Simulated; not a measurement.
# ReBPt: one candidate of a structure search, part 2 of 3

The task: take a trial cell of ReBPt to zero force and stress.

DFT PBE, scalar-relativistic, plane waves, PAW. The steps go on from the part before.

### 3 A loose first relaxation

File input.yaml:

```yaml
crystal:
  lattice:
    - [3.32587822, 0.0, 0.0]
    - [0.0, 3.32587822, 0.0]
    - [0.0, 0.0, 3.38754747]
  atoms:
    - { symbol: Re, position: [0.5, 0.5, 0.0] }
    - { symbol: B, position: [0.0, 0.0, 0.0] }
    - { symbol: Pt, position: [0.5, 0.5, 0.5] }
basis:
  ecutwfc: 420
kpoints:
  mp_grid: { grid: [6, 6, 6] }
hamiltonian:
  xc: pbe
scf:
  occupations: { method: gaussian, width: 0.1 }
  lower_state_search: "off"
output:
  forces: true
  stress: true
  eigenvalues: true
relax:
  adjacent_minimum: "off"
  f_tol: 0.04
  max_steps: 70
  cell: { stress_tol: 0.4 }
```

The run is started by

```sh
$ dft run input.yaml --threads 1 --pin off --max-ram 2560MiB --backend cpu --events-out ev --progress --plain --runs-dir out
```

The log of the run:

```text
Warning: RAYON_NUM_THREADS=1 ignored (pool sized by the plan → 1); use --threads N
Engine: dft, aarch64-unknown-linux-gnu
Pseudopotentials: kind: paw
Pseudopotential: Re, paw, valence charge 15, recommended cutoff 420 eV (normal), Re.paw
Pseudopotential: B, paw, valence charge 3, recommended cutoff 420 eV (normal), B.paw
Pseudopotential: Pt, paw, valence charge 18, recommended cutoff 420 eV (normal), Pt.paw
Functional definition: PBE
  parameter kappa = 0.804
  parameter beta = 0.06672455060314922
  exchange = pbe_x(kappa = kappa, mu = beta*pi^2/3)
  correlation = pbe_c(beta = beta)
Crystal: 3 atoms, lattice volume = 37.471 Å³
Basis set: ecut = 420 eV, 739 PW (Γ), exchange–correlation on 48×48×48 points (8 copies of the dense FFT grid, shifted against one another)
Bands: 22, of which v1, the nominal top of the filled ones, is band 18 counted from 1 (17 counted from 0)
Symmetry: 16 space group operations
Space group: P4/mmm (ITA 123), of the structure as read, at distance tolerance 3.3e-5 Å
k-points: 40 of 216
Non-local potential: Re, projectors of the file, l = 0: 3, l = 1: 2, l = 2: 2, l = 3: 1
Non-local potential: B, projectors of the file, l = 0: 2, l = 1: 2, l = 2: 1
Non-local potential: Pt, projectors of the file, l = 0: 3, l = 1: 2, l = 2: 2, l = 3: 1
PAW form: soft (Blöchl's): semilocal exchange-correlation on the pseudo side does not see the compensation charge
PAW one-centre angular grid: Re, 590 points (default); XC on 64 Gauss nodes
PAW one-centre angular grid: B, 110 points (default); XC on 64 Gauss nodes
PAW one-centre angular grid: Pt, 590 points (default); XC on 64 Gauss nodes
Initial density: superposition of atomic densities (neutral atoms: chi_scale 0, normalization atom), corrected by the library's trained network
Initial wavefunctions: pseudopotential atomic-orbital guess
Functional: x = pbe(κ = 0.804, μ = 0.2195149727645171), c = pbe(β = 0.06672455060314922)
SCF iter   1: F=—  HF=-23514.068288 eV  |F-HF|=—  |Δ(HF+E_count)|=         —  Δρ=4.04e-2  dr2=2.46e-1  ethr=1.77e-3  ⟨swp⟩=5.4  Hψ=4173  notcnv=0
preconditioner: auto → Kerker (q_TF=auto, 2.710 Å⁻¹)  [metal: Δε(μ)=0.018 eV  Ē_g=9.765 eV  σ=0.100 eV  W_gap=0.10  n_scr=18 (ndim 8)  ℏωp=27.1 eV  f_vac=0.000  D(μ)=3.04/eV (n_scr^D=32)]
SCF iter   2: F=—  HF=-23514.032985 eV  |F-HF|=—  |Δ(HF+E_count)|=   3.53e-2  Δρ=2.23e-2  dr2=9.20e-2  ethr=6.84e-4  ⟨swp⟩=1.6  Hψ=1235  notcnv=0  defer=2
SCF iter   3: F=—  HF=-23514.007765 eV  |F-HF|=—  |Δ(HF+E_count)|=   2.52e-2  Δρ=2.82e-3  dr2=5.41e-3  ethr=2.56e-4  ⟨swp⟩=2.2  Hψ=1212  notcnv=0  defer=2
SCF iter   4: F=—  HF=-23514.006436 eV  |F-HF|=—  |Δ(HF+E_count)|=   1.33e-3  Δρ=8.66e-4  dr2=4.05e-4  ethr=1.50e-5  ⟨swp⟩=1.9  Hψ=1025  notcnv=0  defer=2
SCF iter   5: F=—  HF=-23514.006379 eV  |F-HF|=—  |Δ(HF+E_count)|=   5.76e-5  Δρ=2.39e-4  dr2=1.88e-5  ethr=1.13e-6  ⟨swp⟩=2.0  Hψ=1140  notcnv=0  defer=2
SCF iter   6: F=—  HF=-23514.006459 eV  |F-HF|=—  |Δ(HF+E_count)|=   8.05e-5  Δρ=5.27e-5  dr2=8.32e-7  ethr=5.22e-8  ⟨swp⟩=2.1  Hψ=1184  notcnv=0  defer=3
SCF iter   7: F=-23514.006460 eV  HF=-23514.006460 eV  |F-HF|=2.18e-8  |Δ(HF+E_count)|=   4.39e-7  Δρ=1.08e-5  dr2=3.21e-8  ethr=2.78e-10  ⟨swp⟩=7.1  Hψ=4001  notcnv=0
SCF 1 converged in 7 iterations: F = -23514.006460 eV  dr2 = 3.21e-8
relax step   1: F+E_penalty+E_count = -23514.00645965 eV  Δ(F+E_penalty+E_count) = +0.000e0 eV  max|allowed force component| = 4.375e-28 eV/Å  Δτ_max = 0.0000 Å  P = +337.212 GPa  Ω = 37.471 Å³  (7 SCF iters, dr2 threshold 1.00e-7 eV, accepted)
Crystal: 3 atoms, lattice volume = 39.287 Å³
Basis set: ecut = 420 eV, 755 PW (Γ), exchange–correlation on 48×48×48 points (8 copies of the dense FFT grid, shifted against one another)
Initial density: handed on by an earlier stage of this run
Initial wavefunctions: those handed on with the density
iter 1 solved again at ethr=8.09e-4 eV; its pass at ethr=3.10e-3 eV (dr2=2.91e-1 eV) is discarded
SCF iter   1: F=—  HF=-23523.785345 eV  |F-HF|=—  |Δ(HF+E_count)|=         —  Δρ=2.21e-2  dr2=2.92e-1  ethr=8.09e-4  ⟨swp⟩=1.0  Hψ=4927  notcnv=0
preconditioner: auto → Kerker (q_TF=auto, 2.689 Å⁻¹)  [metal: Δε(μ)=0.046 eV  Ē_g=9.008 eV  σ=0.100 eV  W_gap=0.25  n_scr=18 (ndim 8)  ℏωp=26.5 eV  f_vac=0.000  D(μ)=1.45/eV (n_scr^D=6)]
SCF iter   2: F=—  HF=-23523.723540 eV  |F-HF|=—  |Δ(HF+E_count)|=   6.18e-2  Δρ=8.80e-3  dr2=4.26e-2  ethr=8.09e-4  ⟨swp⟩=2.1  Hψ=1280  notcnv=0
SCF iter   3: F=—  HF=-23523.711710 eV  |F-HF|=—  |Δ(HF+E_count)|=   1.18e-2  Δρ=3.21e-3  dr2=7.47e-3  ethr=1.18e-4  ⟨swp⟩=2.0  Hψ=1337  notcnv=0
SCF iter   4: F=—  HF=-23523.709452 eV  |F-HF|=—  |Δ(HF+E_count)|=   2.26e-3  Δρ=9.57e-4  dr2=5.37e-4  ethr=2.07e-5  ⟨swp⟩=2.1  Hψ=1278  notcnv=0
SCF iter   5: F=—  HF=-23523.709359 eV  |F-HF|=—  |Δ(HF+E_count)|=   9.28e-5  Δρ=2.92e-4  dr2=4.12e-5  ethr=1.49e-6  ⟨swp⟩=2.1  Hψ=1243  notcnv=0
SCF iter   6: F=—  HF=-23523.709416 eV  |F-HF|=—  |Δ(HF+E_count)|=   5.65e-5  Δρ=9.15e-5  dr2=5.06e-6  ethr=1.14e-7  ⟨swp⟩=2.0  Hψ=1268  notcnv=0
SCF iter   7: F=—  HF=-23523.709416 eV  |F-HF|=—  |Δ(HF+E_count)|=   3.84e-7  Δρ=4.01e-5  dr2=7.45e-7  ethr=1.41e-8  ⟨swp⟩=2.2  Hψ=1142  notcnv=0
SCF iter   8: F=-23523.709416 eV  HF=-23523.709416 eV  |F-HF|=2.06e-8  |Δ(HF+E_count)|=   1.31e-7  Δρ=1.17e-5  dr2=5.58e-8  ethr=8.33e-10  ⟨swp⟩=6.0  Hψ=3552  notcnv=0
SCF 2 converged in 8 iterations: F = -23523.709416 eV  dr2 = 5.58e-8
relax step   2: F+E_penalty+E_count = -23523.70941633 eV  Δ(F+E_penalty+E_count) = -9.703e0 eV  max|allowed force component| = 1.150e-29 eV/Å  Δτ_max = 0.0000 Å  P = +230.089 GPa  Ω = 39.287 Å³  energy of the carried Pulay correction = -3.289e-3 eV  (8 SCF iters, dr2 threshold 3.00e-7 eV, accepted)
Crystal: 3 atoms, lattice volume = 41.014 Å³
Basis set: ecut = 420 eV, 821 PW (Γ), exchange–correlation on 48×48×48 points (8 copies of the dense FFT grid, shifted against one another)
iter 1 solved again at ethr=5.52e-4 eV; its pass at ethr=3.10e-3 eV (dr2=1.99e-1 eV) is discarded
SCF iter   1: F=—  HF=-23530.567408 eV  |F-HF|=—  |Δ(HF+E_count)|=         —  Δρ=1.77e-2  dr2=2.00e-1  ethr=5.52e-4  ⟨swp⟩=1.1  Hψ=4726  notcnv=0
preconditioner: auto → Kerker (q_TF=auto, 2.670 Å⁻¹)  [metal: Δε(μ)=0.051 eV  Ē_g=8.244 eV  σ=0.100 eV  W_gap=0.27  n_scr=14 (ndim 8)  ℏωp=25.9 eV  f_vac=0.000  D(μ)=1.18/eV (n_scr^D=6)]
SCF iter   2: F=—  HF=-23530.528828 eV  |F-HF|=—  |Δ(HF+E_count)|=   3.86e-2  Δρ=6.64e-3  dr2=2.31e-2  ethr=5.52e-4  ⟨swp⟩=2.1  Hψ=1302  notcnv=0
SCF iter   3: F=—  HF=-23530.523732 eV  |F-HF|=—  |Δ(HF+E_count)|=   5.10e-3  Δρ=2.64e-3  dr2=4.63e-3  ethr=6.40e-5  ⟨swp⟩=1.9  Hψ=1349  notcnv=0
SCF iter   4: F=—  HF=-23530.522565 eV  |F-HF|=—  |Δ(HF+E_count)|=   1.17e-3  Δρ=7.43e-4  dr2=3.83e-4  ethr=1.29e-5  ⟨swp⟩=2.2  Hψ=1234  notcnv=0
SCF iter   5: F=—  HF=-23530.522537 eV  |F-HF|=—  |Δ(HF+E_count)|=   2.81e-5  Δρ=2.00e-4  dr2=2.09e-5  ethr=1.06e-6  ⟨swp⟩=2.1  Hψ=1167  notcnv=0
SCF iter   6: F=—  HF=-23530.522516 eV  |F-HF|=—  |Δ(HF+E_count)|=   2.16e-5  Δρ=6.54e-5  dr2=2.33e-6  ethr=5.80e-8  ⟨swp⟩=2.0  Hψ=1281  notcnv=0
SCF iter   7: F=-23530.522516 eV  HF=-23530.522516 eV  |F-HF|=5.37e-8  |Δ(HF+E_count)|=   2.09e-7  Δρ=2.23e-5  dr2=2.04e-7  ethr=8.33e-10  ⟨swp⟩=6.0  Hψ=3641  notcnv=0
SCF 3 converged in 7 iterations: F = -23530.522516 eV  dr2 = 2.04e-7
relax step   3: F+E_penalty+E_count = -23530.52251608 eV  Δ(F+E_penalty+E_count) = -6.813e0 eV  max|allowed force component| = 1.561e-29 eV/Å  Δτ_max = 0.0000 Å  P = +154.463 GPa  Ω = 41.014 Å³  energy of the carried Pulay correction = -6.284e-3 eV  (7 SCF iters, dr2 threshold 3.00e-7 eV, accepted)
[... from here on, the SCF cycles and remarks between the steps are left out ...]
relax step   4: F+E_penalty+E_count = -23535.31565991 eV  Δ(F+E_penalty+E_count) = -4.793e0 eV  max|allowed force component| = 4.575e-29 eV/Å  Δτ_max = 0.0000 Å  P = +106.343 GPa  Ω = 42.253 Å³  energy of the carried Pulay correction = -8.372e-3 eV  (6 SCF iters, dr2 threshold 3.00e-7 eV, accepted)
relax step   5: F+E_penalty+E_count = -23538.58038603 eV  Δ(F+E_penalty+E_count) = -3.265e0 eV  max|allowed force component| = 1.913e-29 eV/Å  Δτ_max = 0.0000 Å  P = +67.418 GPa  Ω = 43.620 Å³  energy of the carried Pulay correction = -1.060e-2 eV  (7 SCF iters, dr2 threshold 3.00e-7 eV, accepted)
relax step   6: F+E_penalty+E_count = -23540.78688787 eV  Δ(F+E_penalty+E_count) = -2.207e0 eV  max|allowed force component| = 9.466e-30 eV/Å  Δτ_max = 0.0000 Å  P = +38.940 GPa  Ω = 44.518 Å³  energy of the carried Pulay correction = -1.204e-2 eV  (6 SCF iters, dr2 threshold 3.00e-7 eV, accepted)
relax step   7: F+E_penalty+E_count = -23542.30396107 eV  Δ(F+E_penalty+E_count) = -1.517e0 eV  max|allowed force component| = 7.297e-30 eV/Å  Δτ_max = 0.0000 Å  P = +20.199 GPa  Ω = 44.543 Å³  energy of the carried Pulay correction = -1.214e-2 eV  (6 SCF iters, dr2 threshold 3.00e-7 eV, accepted)
relax step   8: F+E_penalty+E_count = -23543.35700525 eV  Δ(F+E_penalty+E_count) = -1.053e0 eV  max|allowed force component| = 4.174e-30 eV/Å  Δτ_max = 0.0000 Å  P = +10.479 GPa  Ω = 43.253 Å³  energy of the carried Pulay correction = -1.020e-2 eV  (6 SCF iters, dr2 threshold 3.00e-7 eV, accepted)
relax step   9: F+E_penalty+E_count = -23543.49856755 eV  Δ(F+E_penalty+E_count) = -1.416e-1 eV  max|allowed force component| = 5.456e-29 eV/Å  Δτ_max = 0.0000 Å  P = -14.056 GPa  Ω = 45.853 Å³  energy of the carried Pulay correction = -1.423e-2 eV  (7 SCF iters, dr2 threshold 3.00e-7 eV, accepted)
relax step  10: F+E_penalty+E_count = -23543.69561200 eV  Δ(F+E_penalty+E_count) = -1.970e-1 eV  max|allowed force component| = 6.377e-30 eV/Å  Δτ_max = 0.0000 Å  P = +5.417 GPa  Ω = 41.448 Å³  energy of the carried Pulay correction = -7.365e-3 eV  (8 SCF iters, dr2 threshold 3.00e-7 eV, accepted)
relax step  11: F+E_penalty+E_count = -23543.72104865 eV  Δ(F+E_penalty+E_count) = -2.544e-2 eV  max|allowed force component| = 5.325e-30 eV/Å  Δτ_max = 0.0000 Å  P = +1.206 GPa  Ω = 42.264 Å³  energy of the carried Pulay correction = -8.691e-3 eV  (6 SCF iters, dr2 threshold 3.00e-7 eV, accepted)
relax step  12: F+E_penalty+E_count = -23543.72230576 eV  Δ(F+E_penalty+E_count) = -1.257e-3 eV  max|allowed force component| = 3.392e-29 eV/Å  Δτ_max = 0.0000 Å  P = +0.059 GPa  Ω = 42.520 Å³  energy of the carried Pulay correction = -9.101e-3 eV  (6 SCF iters, dr2 threshold 3.00e-7 eV, accepted)
relax step  13: F+E_penalty+E_count = -23544.53289974 eV  Δ(F+E_penalty+E_count) = -8.106e-1 eV  max|allowed force component| = 4.049e-29 eV/Å  Δτ_max = 0.0000 Å  P = +18.468 GPa  Ω = 42.520 Å³  stress off target by 5.20e1 GPa  SCF on the basis re-selected at this cell (its energy is not comparable with the rows above)  (7 SCF iters)
relax step  14: F+E_penalty+E_count = -23544.91817501 eV  Δ(F+E_penalty+E_count) = -3.853e-1 eV  max|allowed force component| = 9.499e-30 eV/Å  Δτ_max = 0.0000 Å  P = +10.605 GPa  Ω = 43.454 Å³  energy of the carried Pulay correction = -1.042e-3 eV  (6 SCF iters, dr2 threshold 3.00e-7 eV, accepted)
relax step  15: F+E_penalty+E_count = -23545.10888923 eV  Δ(F+E_penalty+E_count) = -1.907e-1 eV  max|allowed force component| = 1.259e-29 eV/Å  Δτ_max = 0.0000 Å  P = +5.390 GPa  Ω = 44.359 Å³  energy of the carried Pulay correction = -2.175e-3 eV  (6 SCF iters, dr2 threshold 3.00e-7 eV, accepted)
relax step  16: F+E_penalty+E_count = -23545.15549071 eV  Δ(F+E_penalty+E_count) = -4.660e-2 eV  max|allowed force component| = 1.456e-29 eV/Å  Δτ_max = 0.0000 Å  P = +0.910 GPa  Ω = 45.375 Å³  energy of the carried Pulay correction = -3.544e-3 eV  (6 SCF iters, dr2 threshold 3.00e-7 eV, accepted)
relax step  17: F+E_penalty+E_count = -23545.15716091 eV  Δ(F+E_penalty+E_count) = -1.670e-3 eV  max|allowed force component| = 2.301e-29 eV/Å  Δτ_max = 0.0000 Å  P = -0.023 GPa  Ω = 45.624 Å³  energy of the carried Pulay correction = -3.909e-3 eV  (6 SCF iters, dr2 threshold 3.00e-7 eV, accepted)
Basis set: ecut = 420 eV, 845 PW (Γ), exchange–correlation on 40×40×72 points (8 copies of the dense FFT grid, shifted against one another)
iter 1 solved again at ethr=8.04e-8 eV; its pass at ethr=3.10e-3 eV (dr2=2.90e-5 eV) is discarded
SCF iter   1: F=—  HF=-23545.161584 eV  |F-HF|=—  |Δ(HF+E_count)|=         —  Δρ=3.64e-4  dr2=4.79e-6  ethr=8.04e-8  ⟨swp⟩=3.3  Hψ=5789  notcnv=0
preconditioner: auto → Kerker (q_TF=auto, 2.623 Å⁻¹)  [metal: Δε(μ)=0.018 eV  Ē_g=5.933 eV  σ=0.100 eV  W_gap=0.10  n_scr=16 (ndim 8)  ℏωp=24.6 eV  f_vac=0.000  D(μ)=3.07/eV (n_scr^D=36)]
SCF iter   2: F=—  HF=-23545.161688 eV  |F-HF|=—  |Δ(HF+E_count)|=   1.04e-4  Δρ=1.91e-4  dr2=1.31e-6  ethr=1.33e-8  ⟨swp⟩=2.1  Hψ=1148  notcnv=0
SCF iter   3: F=—  HF=-23545.161715 eV  |F-HF|=—  |Δ(HF+E_count)|=   2.63e-5  Δρ=8.36e-6  dr2=9.19e-9  ethr=3.64e-9  ⟨swp⟩=2.1  Hψ=1344  notcnv=0
iter 4 did not close the SCF: its close was put off for the readings that it lacked (scf_convergence_deferred on its scf_iter line)
SCF iter   4: F=-23545.161715 eV  HF=-23545.161715 eV  |F-HF|=3.64e-11  |Δ(HF+E_count)|=   1.47e-8  Δρ=1.08e-6  dr2=3.72e-10  ethr=2.55e-11  ⟨swp⟩=2.0  Hψ=1376  notcnv=0
iter 5 did not close the SCF: its close was put off for the readings that it lacked (scf_convergence_deferred on its scf_iter line)
SCF iter   5: F=-23545.161715 eV  HF=-23545.161715 eV  |F-HF|=1.09e-11  |Δ(HF+E_count)|=  8.37e-11  Δρ=2.26e-7  dr2=2.61e-11  ethr=1.03e-12  ⟨swp⟩=2.0  Hψ=1174  notcnv=0
SCF iter   6: F=-23545.161715 eV  HF=-23545.161715 eV  |F-HF|=0.00e0  |Δ(HF+E_count)|=  1.82e-11  Δρ=7.04e-8  dr2=4.14e-12  ethr=1.00e-12  ⟨swp⟩=2.0  Hψ=2333  notcnv=0
SCF 18 converged in 6 iterations: F = -23545.161715 eV  dr2 = 4.14e-12
relax step  18: F+E_penalty+E_count = -23545.16171459 eV  Δ(F+E_penalty+E_count) = -4.554e-3 eV  max|allowed force component| = 1.897e-29 eV/Å  Δτ_max = 0.0000 Å  P = -0.020 GPa  Ω = 45.624 Å³  stress off target by 2.16e-1 GPa  SCF on the basis re-selected at this cell (its energy is not comparable with the rows above)  (6 SCF iters)
basis re-selected at this cell: Δ(F+E_penalty+E_count) = -4.554e-3 eV, ΔP = +0.003 GPa vs the last step (what re-selecting the basis moved, of the pressure what is left beyond the Pulay correction that the steps carried, after the strain that the cell walked since its last selection, with what the two solves' SCF thresholds leave and, on support functions, any second-order correction that the steps lacked; it is no measure of the basis error at this ecutwfc). The dense FFT grid was sized anew with the basis: this SCF ran on 20×20×36 points, the steps before it on 24×24×32, so part of this shift can come from that change (see relax.cell in the input reference). This SCF's stress stands 2.16e-1 GPa from its target on what of the cell is left free (relax.cell.stress_tol is 4.00e-1 GPa) and its largest allowed force component is 1.90e-29 eV/Å (relax.f_tol is 4.00e-2 eV/Å): within both
SCF converged after 6 iterations
Free energy (F): -23545.161715 eV
Harris-Foulkes:  -23545.161715 eV  (|F-HF|=0.00e0)
Internal energy: -23545.146361 eV  (E = F + TS)
E sigma→0 (E₀):  -23545.154038 eV
Entropy (-TS):   -0.015354 eV (-5.118 meV/atom)
Fermi energy:    15.814117 eV
--- Per-component energies (eV) ---
  E_band       = -415.214073
  E_kinetic    = 1223.549498
  E_local      = -3146.003728  (includes V_loc(G=0)·N_el)
  E_nonlocal   = 262.441396
  E_hartree    = 1160.849121
  E_xc         = -695.211115
  E_vxc        = -641.268745  (∫ρ·V_xc dr)
  E_paw        = -18192.124553  (= ΣΔE_a)
  E_vpaw       = -435.630869  (= ΣTr[D̂ρ^β])
  E_aug_tail   = 0.000122  (compensation charges beyond the density's cutoff)
  E_ewald      = -4158.647102
  E_smearing   = -0.015354  (= −TS)
  E_closure    = 0.000000  (closes the sum)
  Σ components = -23545.161715   (vs F -23545.161715, Δ=0.00e0)
--- Forces (eV/Å), atoms counted from 1 ---
  atom   1  Re    -0.00000000     0.00000000     0.00000000
  atom   2  B      0.00000000     0.00000000     0.00000000
  atom   3  Pt    -0.00000000    -0.00000000     0.00000000
  max |Σ_I F_I| component: 3.78e-29 eV/Å
--- Stress (GPa, compression-positive) ---
       -0.138658       0.000000       0.000000
        0.000000      -0.138658       0.000000
        0.000000       0.000000       0.216364
  P = ⅓ Tr σ = -0.0203 GPa (-0.203 kbar)
--- Band table (eV; the first three rows and the last of 40) ---
  k-point 0: bands = ["-81.7226", "-64.2924", "-36.2219", "-35.7666", "-35.7666", "-26.1654", "-26.1065", "-26.1065", "5.1627", "10.0900", "11.4958", "11.5599", "12.6038", "13.4211", "13.7285", "13.7285", "15.5822", "16.2409", "17.2218", "17.2218", "18.4302", "18.4302"]
  k-point 1: bands = ["-81.7226", "-64.2924", "-36.2200", "-35.7666", "-35.7666", "-26.1710", "-26.1065", "-26.1065", "5.2219", "10.1254", "11.5132", "11.5392", "12.5467", "13.6152", "13.8601", "13.8601", "15.5965", "16.2244", "16.9277", "16.9277", "18.4999", "18.4999"]
  k-point 2: bands = ["-81.7226", "-64.2925", "-36.2163", "-35.7666", "-35.7666", "-26.1823", "-26.1067", "-26.1067", "5.3440", "10.0261", "11.6441", "11.8889", "12.4147", "13.6564", "14.1979", "14.1979", "15.6277", "16.1889", "16.3251", "16.3251", "18.5874", "18.5874"]
  k-point 39: bands = ["-81.7144", "-64.2610", "-36.1944", "-35.8734", "-35.8734", "-26.4167", "-26.4167", "-26.1237", "7.4031", "12.2723", "12.5315", "12.5315", "13.3529", "13.3529", "13.5474", "14.9870", "15.5693", "15.5693", "16.5243", "18.0958", "18.7463", "21.6124"]
--- Relaxed structure (16 steps of the walk, 16 accepted, 2 SCFs on fresh bases) ---
  F+E_penalty+E_count = -23545.16171459 eV   max|allowed force component| = 1.897e-29 eV/Å   (the final SCF, on the basis selected at the relaxed cell)
  cell:  # Å, volume = 45.6241 Å³
    - [2.956812862976216, 2.134749648364317e-33, -9.041532433301846e-33]
    - [-5.27144834359665e-34, 2.956812862976216, 6.313774441607108e-33]
    - [-6.479616110217589e-33, 6.430845996464903e-33, 5.218510919884533]
  atoms:
    - { symbol: Re, position: [0.5, 0.5, -3.1443169353605145e-34] }
    - { symbol: B, position: [7.706621111423469e-34, 1.5772014249919796e-33, 4.4512432059833356e-34] }
    - { symbol: Pt, position: [0.5, 0.5, 0.49999999999999994] }
```

Run time: 40 s. Hardware: 1 thread of Arm Neoverse V1, shared host; peak memory 0.35 GiB.

Relaxation path:

```
step  E - E(step 1) (eV/cell)  largest force component (eV/Å)  pressure (GPa)  volume (Å³)
   1                   0.0000                          0.0000          337.21        37.47
   2                  -9.7030                          0.0000          230.09        39.29
   3                 -16.5161                          0.0000          154.46        41.01
   4                 -21.3092                          0.0000          106.34        42.25
   5                 -24.5739                          0.0000           67.42        43.62
   6                 -26.7804                          0.0000           38.94        44.52
   7                 -28.2975                          0.0000           20.20        44.54
   8                 -29.3505                          0.0000           10.48        43.25
   9                 -29.4921                          0.0000          -14.06        45.85
  10                 -29.6892                          0.0000            5.42        41.45
  11                 -29.7146                          0.0000            1.21        42.26
  12                 -29.7158                          0.0000            0.06        42.52
  13                 -30.5264                          0.0000           18.47        42.52
  14                 -30.9117                          0.0000           10.60        43.45
  15                 -31.1024                          0.0000            5.39        44.36
  16                 -31.1490                          0.0000            0.91        45.37
  17                 -31.1507                          0.0000           -0.02        45.62
  18                 -31.1553                          0.0000           -0.02        45.62
```

Step 1 is the start. Steps 13, 18 each repeat the geometry before them on a plane-wave basis chosen anew, so the energy can jump there without any move.

|  | before | after | change |
| --- | --- | --- | --- |
| a (Å) | 3.326 | 2.957 | -11.1 % |
| b (Å) | 3.326 | 2.957 | -11.1 % |
| c (Å) | 3.388 | 5.219 | +54.0 % |
| volume (Å³/atom) | 12.49 | 15.21 | +21.8 % |
| shortest distance (Å) | 1.694 | 2.091 | +23.4 % |
| space group (0.01 Å) | P4/mmm | P4/mmm | same |

Forces and stress were held to the start's 16 operations: a distortion of lower symmetry was not tested.

(Part 2 of 3 ends here.)
